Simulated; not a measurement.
# Li3MnCoNiO6: relaxation, part 2 of 3

The task, for Li3MnCoNiO6: relax the crystal.

DFT PBE+U+D3(BJ), scalar-relativistic, plane waves, PAW.

**4. The relaxation**

The input, input.yaml:

```yaml
crystal:
  lattice:
    - [2.4937887788, -4.3166955468, -0.0087168673]
    - [2.4937887788, 4.3166955468, -0.0087168673]
    - [-1.653481372, 0.0, 4.7252128561]
  atoms:
    - { symbol: Li, position: [0.8344236401, 0.1655763599, 0.5] }
    - { symbol: Li, position: [0.4961881919, 0.5038118081, 0.5] }
    - { symbol: Li, position: [0.167122485, 0.832877515, 0.5] }
    - { symbol: Mn, position: [0.6668936138, 0.3331063862, 0.0], spin: 3.02 }
    - { symbol: Co, position: [0.3335918696, 0.6664081304, 0.0] }
    - { symbol: Ni, position: [0.0004107701, 0.9995892299, 0.0], spin: -1.83 }
    - { symbol: O, position: [0.7245920306, 0.7221157895, 0.2296428743] }
    - { symbol: O, position: [0.4302492631, 0.0771682546, 0.2260065543] }
    - { symbol: O, position: [0.0736119036, 0.4277987237, 0.2262666435] }
    - { symbol: O, position: [0.9228317454, 0.5697507369, 0.7739934457] }
    - { symbol: O, position: [0.5722012763, 0.9263880964, 0.7737333565] }
    - { symbol: O, position: [0.2778842105, 0.2754079694, 0.7703571257] }
basis:
  ecutwfc: 420
kpoints:
  mp_grid: { grid: [6, 6, 6] }
hamiltonian:
  xc: pbe
  dispersion: d3bj
  hubbard:
    sites:
      - { species: Mn, l: d, u_eff: 3.9 }
      - { species: Co, l: d, u_eff: 3.32 }
      - { species: Ni, l: d, u_eff: 6.2 }
scf:
  occupations: { method: gaussian, width: 0.02 }
output:
  forces: true
  stress: true
  eigenvalues: true
  populations: true
magnetization:
  spin_polarized: true
relax:
  adjacent_minimum: "off"
  f_tol: 0.02
  max_steps: 70
  cell: { stress_tol: 0.1 }
```

Started as:

```console
dft run input.yaml --threads 2 --pin off --max-ram 5120MiB --backend cpu --events-out ev --progress --plain --runs-dir out
```

Log:

```text
Warning: RAYON_NUM_THREADS=2 ignored (pool sized by the plan → 2); use --threads N
Li: projections on atomic orbitals take those of the free atom 1s2 2s1, of charge +0.00 (hamiltonian.pseudopotentials.projection_atoms); the dataset's partial waves leave at most 8.9e-11 of an orbital's norm unspanned inside its sphere
Mn: projections on atomic orbitals take those of the free atom [Ne] 3s2 3p6 3d5 4s2, of charge +0.00 (hamiltonian.pseudopotentials.projection_atoms); the dataset's partial waves leave at most 9.0e-7 of an orbital's norm unspanned inside its sphere
Co: projections on atomic orbitals take those of the free atom [Ne] 3s2 3p6 3d7 4s2, of charge +0.00 (hamiltonian.pseudopotentials.projection_atoms); the dataset's partial waves leave at most 1.4e-6 of an orbital's norm unspanned inside its sphere
Ni: projections on atomic orbitals take those of the free atom [Ne] 3s2 3p6 3d8 4s2, of charge +0.00 (hamiltonian.pseudopotentials.projection_atoms); the dataset's partial waves leave at most 1.6e-6 of an orbital's norm unspanned inside its sphere
O: projections on atomic orbitals take those of the free atom [He] 2s2 2p4, of charge +0.00 (hamiltonian.pseudopotentials.projection_atoms); the dataset's partial waves leave at most 1.9e-8 of an orbital's norm unspanned inside its sphere
Engine: dft, aarch64-unknown-linux-gnu
Pseudopotentials: kind: paw
Pseudopotential: Li, paw, valence charge 3, recommended cutoff 420 eV (normal), Li.paw
Pseudopotential: Mn, paw, valence charge 15, recommended cutoff 420 eV (normal), Mn.paw
Pseudopotential: Co, paw, valence charge 17, recommended cutoff 420 eV (normal), Co.paw
Pseudopotential: Ni, paw, valence charge 18, recommended cutoff 420 eV (normal), Ni.paw
Pseudopotential: O, paw, valence charge 6, recommended cutoff 420 eV (normal), O.paw
Functional definition: PBE
  parameter kappa = 0.804
  parameter beta = 0.06672455060314922
  exchange = pbe_x(kappa = kappa, mu = beta*pi^2/3)
  correlation = pbe_c(beta = beta)
Crystal: 12 atoms, lattice volume = 101.609 Å³
Basis set: ecut = 420 eV, 1993 PW (Γ), exchange–correlation on 72×72×72 points (8 copies of the dense FFT grid, shifted against one another)
Bands: 62, of which v1, the nominal top of the filled ones, is band 48 counted from 1 (47 counted from 0)
Symmetry: 2 space group operations
Space group: C2 (ITA 5), of the structure as read, at distance tolerance 4.7e-5 Å
Magnetic group: BNS 5.13 (UNI 20), of the structure as read, at distance tolerance 4.7e-5 Å
k-points: 68 of 216 (time reversal used)
Non-local potential: Li, projectors of the file, l = 0: 3, l = 1: 2, l = 2: 1
Non-local potential: Mn, projectors of the file, l = 0: 3, l = 1: 2, l = 2: 3, l = 3: 1
Non-local potential: Co, projectors of the file, l = 0: 3, l = 1: 2, l = 2: 3, l = 3: 1
Non-local potential: Ni, projectors of the file, l = 0: 3, l = 1: 2, l = 2: 3, l = 3: 1
Non-local potential: O, projectors of the file, l = 0: 2, l = 1: 2, l = 2: 1
PAW form: soft (Blöchl's): semilocal exchange-correlation on the pseudo side does not see the compensation charge
PAW one-centre angular grid: Li, 110 points (default); XC on 64 Gauss nodes
PAW one-centre angular grid: Mn, 590 points (default); XC on 64 Gauss nodes
PAW one-centre angular grid: Co, 590 points (default); XC on 64 Gauss nodes
PAW one-centre angular grid: Ni, 590 points (default); XC on 64 Gauss nodes
PAW one-centre angular grid: O, 110 points (default); XC on 64 Gauss nodes
Initial density: superposition of atomic densities (chi_scale 0.1, normalization cell, long waves kept (reshape's long-wave potential 0.10 eV rms))
Starting moments: Σ|m| = 4.85 μB on 2 of 12 sites
Initial wavefunctions: pseudopotential atomic-orbital guess
Functional: x = pbe(κ = 0.804, μ = 0.2195149727645171), c = pbe(β = 0.06672455060314922)
SCF iter   1: F=—  HF=-18896.540513 eV  |F-HF|=—  |Δ(HF+E_count)|=         —  Δρ=2.63e-1 (↑2.63e-1 ↓1.66e-1)  dr2=1.40e2  dr2_m=5.29e0  M=1.528 μB ∫|m|=4.210 μB  β_m=0.30  ethr=3.10e-3  ⟨swp⟩=6.0  Hψ=29321  notcnv=0  defer=42
preconditioner: auto → Kerker (q_TF=auto, 2.698 Å⁻¹)  [metal: Δε(μ)=0.004 eV  Ē_g=13.015 eV  σ=0.020 eV  W_gap=0.11  n_scr=38 (ndim 8)  ℏωp=29.7 eV  f_vac=0.000  D(μ)=9.20/eV (n_scr^D=116)]
spin=Collinear: Kerker preconditioning applied to the charge; magnetization (m = ρ↑ − ρ↓) channel mixes plain (no charge-response kernel on spin).
SCF iter   2: F=—  HF=-18882.099281 eV  |F-HF|=—  |Δ(HF+E_count)|=    1.44e1  Δρ=9.43e-2 (↑9.43e-2 ↓7.32e-2)  dr2=1.38e1  dr2_m=1.12e0  M=1.000 μB ∫|m|=5.697 μB  β_m=0.30  ethr=3.10e-3  ⟨swp⟩=4.0  Hψ=20364  notcnv=0  defer=1069
preconditioner: auto → Resta (q_TF=auto, 2.698 Å⁻¹)  ε∞=6.4  [insulator: Δε(μ)=0.099 eV  Ē_g=12.819 eV  σ=0.020 eV  W_gap=1.00  n_scr=38 (ndim 8)  ℏωp=29.7 eV  f_vac=0.000  D(μ)=0.00/eV (n_scr^D=0)  ε∞_Penn≈6.4]
spin=Collinear: Resta preconditioning applied to the charge; magnetization (m = ρ↑ − ρ↓) channel mixes plain (no charge-response kernel on spin).
SCF iter   3: F=—  HF=-18882.294183 eV  |F-HF|=—  |Δ(HF+E_count)|=   1.95e-1  Δρ=5.02e-2 (↑5.02e-2 ↓3.50e-2)  dr2=2.67e0  dr2_m=6.77e-1  M=1.000 μB ∫|m|=5.595 μB  β_m=1.00  ethr=3.10e-3  ⟨swp⟩=3.0  Hψ=17424  notcnv=0  defer=1076
SCF iter   4: F=—  HF=-18882.888355 eV  |F-HF|=—  |Δ(HF+E_count)|=   5.94e-1  Δρ=2.54e-2 (↑2.54e-2 ↓2.36e-2)  dr2=7.55e-1  dr2_m=1.37e-2  M=1.000 μB ∫|m|=5.676 μB  β_m=1.00  ethr=2.81e-3  ⟨swp⟩=2.0  Hψ=14393  notcnv=0  defer=1079
SCF iter   5: F=—  HF=-18883.818645 eV  |F-HF|=—  |Δ(HF+E_count)|=   9.30e-1  Δρ=1.26e-2 (↑1.14e-2 ↓1.26e-2)  dr2=2.89e-1  dr2_m=2.31e-3  M=1.000 μB ∫|m|=5.670 μB  β_m=0.30  ethr=7.94e-4  ⟨swp⟩=3.0  Hψ=15571  notcnv=0  defer=1079
Mixer restart at iter 5: flushing history
spin-set hold released at iteration 5 (site moments contracting): the magnetisation degrees of freedom join the quasi-Newton model from the next iteration; the mixer history was flushed
SCF iter   6: F=—  HF=-18884.238689 eV  |F-HF|=—  |Δ(HF+E_count)|=         —  Δρ=1.31e-2 (↑1.31e-2 ↓7.19e-3)  dr2=1.55e-1  dr2_m=3.43e-2  M=1.000 μB ∫|m|=5.656 μB  β_m=0.30  ethr=3.05e-4  ⟨swp⟩=2.5  Hψ=15842  notcnv=0  defer=1077
Mixer restart at iter 6: flushing history
SCF iter   7: F=—  HF=-18884.535136 eV  |F-HF|=—  |Δ(HF+E_count)|=   2.96e-1  Δρ=1.15e-2 (↑1.15e-2 ↓6.04e-3)  dr2=1.17e-1  dr2_m=3.31e-2  M=1.000 μB ∫|m|=5.639 μB  β_m=0.60  ethr=1.63e-4  ⟨swp⟩=2.0  Hψ=8292  notcnv=0  defer=1077
Mixer restart at iter 7: flushing history
SCF iter   8: F=—  HF=-18882.271641 eV  |F-HF|=—  |Δ(HF+E_count)|=         —  Δρ=4.30e-3 (↑4.30e-3 ↓2.74e-3)  dr2=1.53e-2  dr2_m=7.56e-3  M=1.000 μB ∫|m|=5.544 μB  β_m=1.00  ethr=1.23e-4  ⟨swp⟩=2.9  Hψ=15134  notcnv=0  defer=1079
Mixer restart at iter 8: flushing history
SCF iter   9: F=—  HF=-18884.896064 eV  |F-HF|=—  |Δ(HF+E_count)|=    2.62e0  Δρ=2.23e-3 (↑2.23e-3 ↓1.35e-3)  dr2=6.80e-3  dr2_m=6.26e-4  M=1.000 μB ∫|m|=5.518 μB  β_m=0.65  ethr=5.26e-5  ⟨swp⟩=3.0  Hψ=16692  notcnv=0  defer=1079
SCF iter  10: F=—  HF=-18884.897070 eV  |F-HF|=—  |Δ(HF+E_count)|=   1.01e-3  Δρ=2.52e-3 (↑2.52e-3 ↓1.45e-3)  dr2=1.49e-2  dr2_m=4.48e-4  M=1.000 μB ∫|m|=5.507 μB  β_m=0.54  ethr=7.16e-6  ⟨swp⟩=2.9  Hψ=14960  notcnv=0  defer=1076
SCF iter  11: F=—  HF=-18884.895070 eV  |F-HF|=—  |Δ(HF+E_count)|=   2.00e-3  Δρ=6.86e-4 (↑6.86e-4 ↓5.26e-4)  dr2=4.22e-4  dr2_m=1.42e-4  M=1.000 μB ∫|m|=5.507 μB  β_m=0.61  ethr=7.16e-6  ⟨swp⟩=2.0  Hψ=13487  notcnv=0  defer=1076
SCF iter  12: F=—  HF=-18884.895161 eV  |F-HF|=—  |Δ(HF+E_count)|=   9.05e-5  Δρ=4.02e-4 (↑4.02e-4 ↓3.47e-4)  dr2=3.10e-4  dr2_m=3.76e-5  M=1.000 μB ∫|m|=5.500 μB  β_m=0.60  ethr=4.44e-7  ⟨swp⟩=2.0  Hψ=14428  notcnv=0  defer=1076
SCF iter  13: F=—  HF=-18884.895200 eV  |F-HF|=—  |Δ(HF+E_count)|=   3.94e-5  Δρ=4.30e-4 (↑4.30e-4 ↓3.82e-4)  dr2=4.22e-4  dr2_m=1.41e-5  M=1.000 μB ∫|m|=5.497 μB  β_m=0.61  ethr=3.26e-7  ⟨swp⟩=2.0  Hψ=14396  notcnv=0  defer=1076
SCF iter  14: F=—  HF=-18884.895200 eV  |F-HF|=—  |Δ(HF+E_count)|=   2.92e-7  Δρ=2.20e-4 (↑2.20e-4 ↓1.84e-4)  dr2=7.01e-5  dr2_m=6.82e-6  M=1.000 μB ∫|m|=5.495 μB  β_m=0.51  ethr=3.26e-7  ⟨swp⟩=2.0  Hψ=10653  notcnv=0  defer=1076
SCF iter  15: F=—  HF=-18884.895188 eV  |F-HF|=—  |Δ(HF+E_count)|=   1.14e-5  Δρ=1.18e-4 (↑1.18e-4 ↓6.02e-5)  dr2=1.09e-5  dr2_m=3.59e-6  M=1.000 μB ∫|m|=5.494 μB  β_m=0.76  ethr=7.38e-8  ⟨swp⟩=2.0  Hψ=14224  notcnv=0  defer=1076
SCF iter  16: F=—  HF=-18884.895198 eV  |F-HF|=—  |Δ(HF+E_count)|=   9.64e-6  Δρ=6.20e-5 (↑6.20e-5 ↓4.49e-5)  dr2=6.10e-6  dr2_m=4.41e-7  M=1.000 μB ∫|m|=5.492 μB  β_m=0.66  ethr=1.15e-8  ⟨swp⟩=2.0  Hψ=12781  notcnv=0  defer=1076
SCF iter  17: F=—  HF=-18884.895198 eV  |F-HF|=—  |Δ(HF+E_count)|=         —  Δρ=3.26e-5 (↑3.26e-5 ↓2.41e-5)  dr2=2.61e-7  dr2_m=6.09e-7  M=1.000 μB ∫|m|=5.492 μB  β_m=1.00  ethr=6.42e-9  ⟨swp⟩=2.0  Hψ=13612  notcnv=0  defer=1076
Mixer restart at iter 17: flushing history
SCF iter  18: F=—  HF=-18882.834272 eV  |F-HF|=—  |Δ(HF+E_count)|=         —  Δρ=3.75e-2 (↑3.75e-2 ↓4.28e-5)  dr2=1.33e0  dr2_m=3.28e-1  M=1.000 μB ∫|m|=5.447 μB  ethr=5.26e-5  ⟨swp⟩=2.0  Hψ=10360  notcnv=0  defer=1076
Mixer restart at iter 18: flushing history
SCF iter  19: F=—  HF=-18884.895198 eV  |F-HF|=—  |Δ(HF+E_count)|=         —  Δρ=2.61e-5 (↑2.61e-5 ↓1.49e-5)  dr2=8.68e-7  dr2_m=1.49e-7  M=1.000 μB ∫|m|=5.492 μB  β_m=0.66  ethr=2.75e-10  ⟨swp⟩=4.8  Hψ=24066  notcnv=0  defer=1063
SCF iter  20: F=—  HF=-18884.895198 eV  |F-HF|=—  |Δ(HF+E_count)|=   3.14e-7  Δρ=1.58e-5 (↑1.58e-5 ↓1.58e-5)  dr2=4.77e-7  dr2_m=7.79e-8  M=1.000 μB ∫|m|=5.492 μB  β_m=0.63  ethr=2.75e-10  ⟨swp⟩=2.0  Hψ=16116  notcnv=0  defer=1063
SCF iter  21: F=—  HF=-18884.895198 eV  |F-HF|=—  |Δ(HF+E_count)|=   7.93e-8  Δρ=1.84e-5 (↑1.84e-5 ↓1.19e-5)  dr2=5.16e-7  dr2_m=7.36e-8  M=1.000 μB ∫|m|=5.492 μB  β_m=0.71  ethr=2.75e-10  ⟨swp⟩=2.0  Hψ=13678  notcnv=0  defer=1063
SCF iter  22: F=—  HF=-18884.895198 eV  |F-HF|=—  |Δ(HF+E_count)|=   3.32e-7  Δρ=2.04e-5 (↑2.04e-5 ↓1.93e-5)  dr2=1.02e-6  dr2_m=2.25e-8  M=1.000 μB ∫|m|=5.492 μB  β_m=0.60  ethr=2.75e-10  ⟨swp⟩=2.0  Hψ=13678  notcnv=0  defer=1063
SCF iter  23: F=—  HF=-18884.895198 eV  |F-HF|=—  |Δ(HF+E_count)|=   5.28e-8  Δρ=1.04e-5 (↑1.04e-5 ↓8.90e-6)  dr2=2.46e-7  dr2_m=1.89e-8  M=1.000 μB ∫|m|=5.492 μB  β_m=0.80  ethr=2.75e-10  ⟨swp⟩=2.0  Hψ=13678  notcnv=0  defer=1063
SCF iter  24: F=—  HF=-18884.895199 eV  |F-HF|=—  |Δ(HF+E_count)|=   1.12e-7  Δρ=1.21e-5 (↑1.21e-5 ↓1.13e-5)  dr2=3.89e-7  dr2_m=7.85e-9  M=1.000 μB ∫|m|=5.492 μB  β_m=0.69  ethr=1.05e-10  ⟨swp⟩=10.2  Hψ=37662  notcnv=0
SCF iter  25: F=-18884.895199 eV  HF=-18884.895199 eV  |F-HF|=2.11e-9  |Δ(HF+E_count)|=   1.20e-8  Δρ=2.90e-6 (↑2.60e-6 ↓2.90e-6)  dr2=8.63e-9  dr2_m=3.03e-9  M=1.000 μB ∫|m|=5.493 μB  ethr=1.05e-10  ⟨swp⟩=2.0  Hψ=28925  notcnv=0
SCF 1 converged in 25 iterations: F = -18884.895199 eV  dr2 = 8.63e-9
relax step   1: F+E_penalty+E_count = -18884.89519854 eV  Δ(F+E_penalty+E_count) = +0.000e0 eV  max|allowed force component| = 3.252e-2 eV/Å  Δτ_max = 0.0000 Å  P = -0.307 GPa  Ω = 101.609 Å³  (25 SCF iters, dr2 threshold 1.00e-7 eV, accepted)
[... 14 lines left out ...]
relax step   2: F+E_penalty+E_count = -18884.89609687 eV  Δ(F+E_penalty+E_count) = -8.983e-4 eV  max|allowed force component| = 1.541e-2 eV/Å  Δτ_max = 0.0015 Å  P = -0.160 GPa  Ω = 101.483 Å³  energy of the carried Pulay correction = +5.966e-4 eV  (5 SCF iters, dr2 threshold 3.92e-7 eV, accepted)
[... 12 lines left out ...]
relax step   3: F+E_penalty+E_count = -18884.89683997 eV  Δ(F+E_penalty+E_count) = -7.431e-4 eV  max|allowed force component| = 7.629e-3 eV/Å  Δτ_max = 0.0014 Å  P = -0.001 GPa  Ω = 101.350 Å³  energy of the carried Pulay correction = +1.233e-3 eV  (6 SCF iters, dr2 threshold 6.93e-8 eV, accepted)
[... 13 lines left out ...]
relax step   4: F+E_penalty+E_count = -18884.89562021 eV  Δ(F+E_penalty+E_count) = +1.220e-3 eV  max|allowed force component| = 7.612e-3 eV/Å  Δτ_max = 0.0000 Å  P = -0.022 GPa  Ω = 101.350 Å³  stress off target by 3.06e-2 GPa  SCF on the basis re-selected at this cell (its energy is not comparable with the rows above)  (8 SCF iters)
basis re-selected at this cell: Δ(F+E_penalty+E_count) = +1.220e-3 eV, ΔP = -0.021 GPa vs the last step (what re-selecting the basis moved, of the pressure what is left beyond the Pulay correction that the steps carried, after the strain that the cell walked since its last selection, with what the two solves' SCF thresholds leave and, on support functions, any second-order correction that the steps lacked; it is no measure of the basis error at this ecutwfc). This SCF's stress stands 3.06e-2 GPa from its target on what of the cell is left free (relax.cell.stress_tol is 1.00e-1 GPa) and its largest allowed force component is 7.61e-3 eV/Å (relax.f_tol is 2.00e-2 eV/Å): within both
SCF converged after 8 iterations
Magnetization: 1.0000 μB (48.0000 up, 47.0000 down)
Absolute magnetization: 5.4997 μB (∫|ρ↑−ρ↓|, with the PAW one-centre terms)
Spin contamination: 2.1050 ħ² per cell (⟨S²⟩ above its minimum at these occupations)
Per-site moments (μB) at R_I (Å): [(-0.0029186597446970055, 0.8368815352180936), (-0.0029951119560392902, 0.8319597567528494), (-0.002741843855863328, 0.8329472443862789), (2.748233161709519, 0.7952817226461247), (0.013747068495503275, 0.7997240308958683), (-1.666800920689604, 0.849033484172339), (-0.06938324821471044, 0.7988546451758385), (-0.06945407002430805, 0.7956564278391408), (-0.0714567058478551, 0.795281722646125), (-0.06945407002430784, 0.7956564278391403), (-0.07145670584785523, 0.7952817226461247), (-0.06938324821471042, 0.7988546451758383)]
Free energy (F): -18884.895620 eV
Harris-Foulkes:  -18884.895620 eV  (|F-HF|=1.09e-10)
Internal energy: -18884.895620 eV  (E = F + TS)
E sigma→0 (E₀):  -18884.895620 eV
Fermi energy:    10.182629 eV
--- Per-component energies (eV) ---
  E_band       = -1322.575303
  E_kinetic    = 2146.117630
  E_local      = -13336.493934  (includes V_loc(G=0)·N_el)
  E_nonlocal   = 1522.556538
  E_hartree    = 5498.557392
  E_xc         = -832.533067
  E_vxc        = -1066.776549  (∫ρ·V_xc dr)
  E_hubbard    = 4.883967  (on-site DFT+U / exact-exchange correction)
  E_vhub       = -37.951846  (the Hubbard potential's part of the band-sum identity)
  E_paw        = -5448.914312  (= ΣΔE_a)
  E_vpaw       = -1547.158848  (= ΣTr[D̂ρ^β])
  E_aug_tail   = 0.015376  (compensation charges beyond the density's cutoff)
  E_ewald      = -8436.443780
  E_disp       = -2.641431  (pairwise vdW)
  E_smearing   = -0.000000  (= −TS)
  E_closure    = 0.000000  (closes the sum)
  Σ components = -18884.895620   (vs F -18884.895620, Δ=0.00e0)
--- Forces (eV/Å), atoms counted from 1 ---
  atom   1  Li     0.00000000    -0.00199997     0.00000000
  atom   2  Li     0.00000000     0.00204749     0.00000000
  atom   3  Li    -0.00000000    -0.00378190     0.00000000
  atom   4  Mn     0.00000000     0.00761188     0.00000000
  atom   5  Co     0.00000000     0.00558791     0.00000000
  atom   6  Ni     0.00000000     0.00119748     0.00000000
  atom   7  O     -0.00076990    -0.00202397    -0.00091685
  atom   8  O     -0.00032202    -0.00136020    -0.00389373
  atom   9  O      0.00083619    -0.00194713     0.00043731
  atom  10  O      0.00032202    -0.00136020     0.00389373
  atom  11  O     -0.00083619    -0.00194713    -0.00043731
  atom  12  O      0.00076990    -0.00202397     0.00091685
  max |Σ_I F_I| component: 2.92e-7 eV/Å
--- Stress (GPa, compression-positive) ---
       -0.028555       0.000000      -0.006280
        0.000000      -0.024976      -0.000000
       -0.006274      -0.000000      -0.011830
  P = ⅓ Tr σ = -0.0218 GPa (-0.218 kbar)
--- Band table (eV; the first three rows and the last of 136) ---
  k-point 0 ↑: bands = ["-92.1966", "-84.9169", "-72.4608", "-52.6421", "-52.6379", "-52.6076", "-48.2232", "-48.2226", "-48.1393", "-41.1535", "-41.1483", "-41.1270", "-34.1030", "-34.0713", "-34.0655", "-9.2603", "-7.6765", "-7.6639", "-7.6462", "-7.5610", "-7.5396", "2.5803", "3.0854", "3.0936", "4.0272", "4.0783", "4.1116", "4.5697", "4.5780", "4.8702", "5.7271", "5.8053", "5.9177", "6.2391", "6.2872", "6.3007", "6.7627", "6.8312", "7.3162", "7.3885", "7.5188", "7.6038", "8.3019", "8.3875", "8.4050", "8.4889", "8.6836", "8.6905", "11.3973", "11.4039", "12.2211", "12.2381", "13.5799", "13.5991", "15.3611", "17.4481", "20.3394", "20.3996", "20.5708", "20.6300", "21.4298", "22.2624"]
[... 3 lines left out ...]
Occupation matrices written to <dir>
--- Relaxed structure (3 steps of the walk, 3 accepted, 1 SCFs on fresh bases) ---
  F+E_penalty+E_count = -18884.89562021 eV   max|allowed force component| = 7.612e-3 eV/Å   (the final SCF, on the basis selected at the relaxed cell)
  cell:  # Å, volume = 101.3495 Å³
    - [2.491426970670295, -4.3138795539565145, -0.009144049583941358]
    - [2.491426970670295, 4.3138795539565145, -0.009144049583941355]
    - [-1.6527395465299235, 9.354314236815992e-19, 4.721000047488876]
  atoms:
    - { symbol: Li, position: [0.8345623630595194, 0.16543763694048066, 0.5000000000000001] }
    - { symbol: Li, position: [0.49614814696845244, 0.5038518530315476, 0.5000000000000001] }
    - { symbol: Li, position: [0.16725870350396913, 0.8327412964960307, 0.5000000000000001] }
    - { symbol: Mn, position: [0.6668788668369963, 0.33312113316300374, 2.168404344971009e-19] }
    - { symbol: Co, position: [0.33347054292483364, 0.6665294570751664, -2.168404344971009e-19] }
    - { symbol: Ni, position: [0.0003305606344720433, 0.9996694393655279, 0.0] }
    - { symbol: O, position: [0.7246009824077632, 0.7221578214246304, 0.23004613438052143] }
    - { symbol: O, position: [0.43037008131101706, 0.07730188049699362, 0.2263371855806978] }
    - { symbol: O, position: [0.0739560259046746, 0.42811557163007385, 0.22686303891488785] }
    - { symbol: O, position: [0.9226981195030063, 0.5696299186889829, 0.7736628144193024] }
    - { symbol: O, position: [0.571884428369926, 0.9260439740953255, 0.7731369610851123] }
    - { symbol: O, position: [0.2778421785753696, 0.27539901759223684, 0.7699538656194789] }
--- Löwdin populations: 12 sites ---
  site symbol       q [e]    m [muB]
     0     Li      2.2804     0.0010
     1     Li      2.2809     0.0008
     2     Li      2.2804     0.0012
     3     Mn     13.5804     3.1147
     4     Co     15.8915     0.0236
     5     Ni     16.7925    -1.6530
     6      O      6.9054    -0.0833
     7      O      6.8919    -0.0840
     8      O      6.8966    -0.0859
     9      O      6.8919    -0.0840
    10      O      6.8966    -0.0859
    11      O      6.9054    -0.0833
  spilling = 0.005325 (of n_electrons = 95.000000)
```

Wall time 6.2 min (2 threads of Arm Neoverse V1, shared host); peak memory 1.3 GiB.

The steps of the relaxation:

| step | energy from step 1 (eV/cell) | largest force component (eV/Å) | pressure (GPa) | volume (Å³) |
| --- | --- | --- | --- | --- |
| 1 | 0.0000 | 0.0325 | -0.31 | 101.61 |
| 2 | -0.0009 | 0.0154 | -0.16 | 101.48 |
| 3 | -0.0016 | 0.0076 | 0.00 | 101.35 |
| 4 | -0.0004 | 0.0076 | -0.02 | 101.35 |

Step 1 is the start. Step 4 repeats the geometry before it on a plane-wave basis chosen anew for that cell, so its energy need not be comparable with the rows above.

Lengths and angles in the start's conventional setting:

|  | before | after | change |
| --- | --- | --- | --- |
| a (Å) | 4.988 | 4.983 | -0.1 % |
| b (Å) | 8.633 | 8.628 | -0.1 % |
| c (Å) | 5.006 | 5.002 | -0.1 % |
| β (°) | 109.49 | 109.50 | 0.0 % |
| volume (Å³/atom) | 8.47 | 8.45 | -0.3 % |
| shortest distance (Å) | 1.928 | 1.928 | 0.0 % |
| space group (0.01 Å) | C2 | C2 | same |

The run keeps the 2 symmetry operations of the start, so it could not have lowered the symmetry.

Per atom:

| atom | moment in the atom's sphere (μB) | Löwdin electrons |
| --- | --- | --- |
| Li1 | 0.00 | 2.28 |
| Li2 | 0.00 | 2.28 |
| Li3 | 0.00 | 2.28 |
| Mn4 | 2.75 | 13.58 |
| Co5 | 0.01 | 15.89 |
| Ni6 | -1.67 | 16.79 |
| O7 | -0.07 | 6.91 |
| O8 | -0.07 | 6.89 |
| O9 | -0.07 | 6.90 |
| O10 | -0.07 | 6.89 |
| O11 | -0.07 | 6.90 |
| O12 | -0.07 | 6.91 |

The Löwdin counts miss 0.51 of the 95 electrons, which the atomic orbitals do not span, so they are no charges.

[end of part 2 of 3]
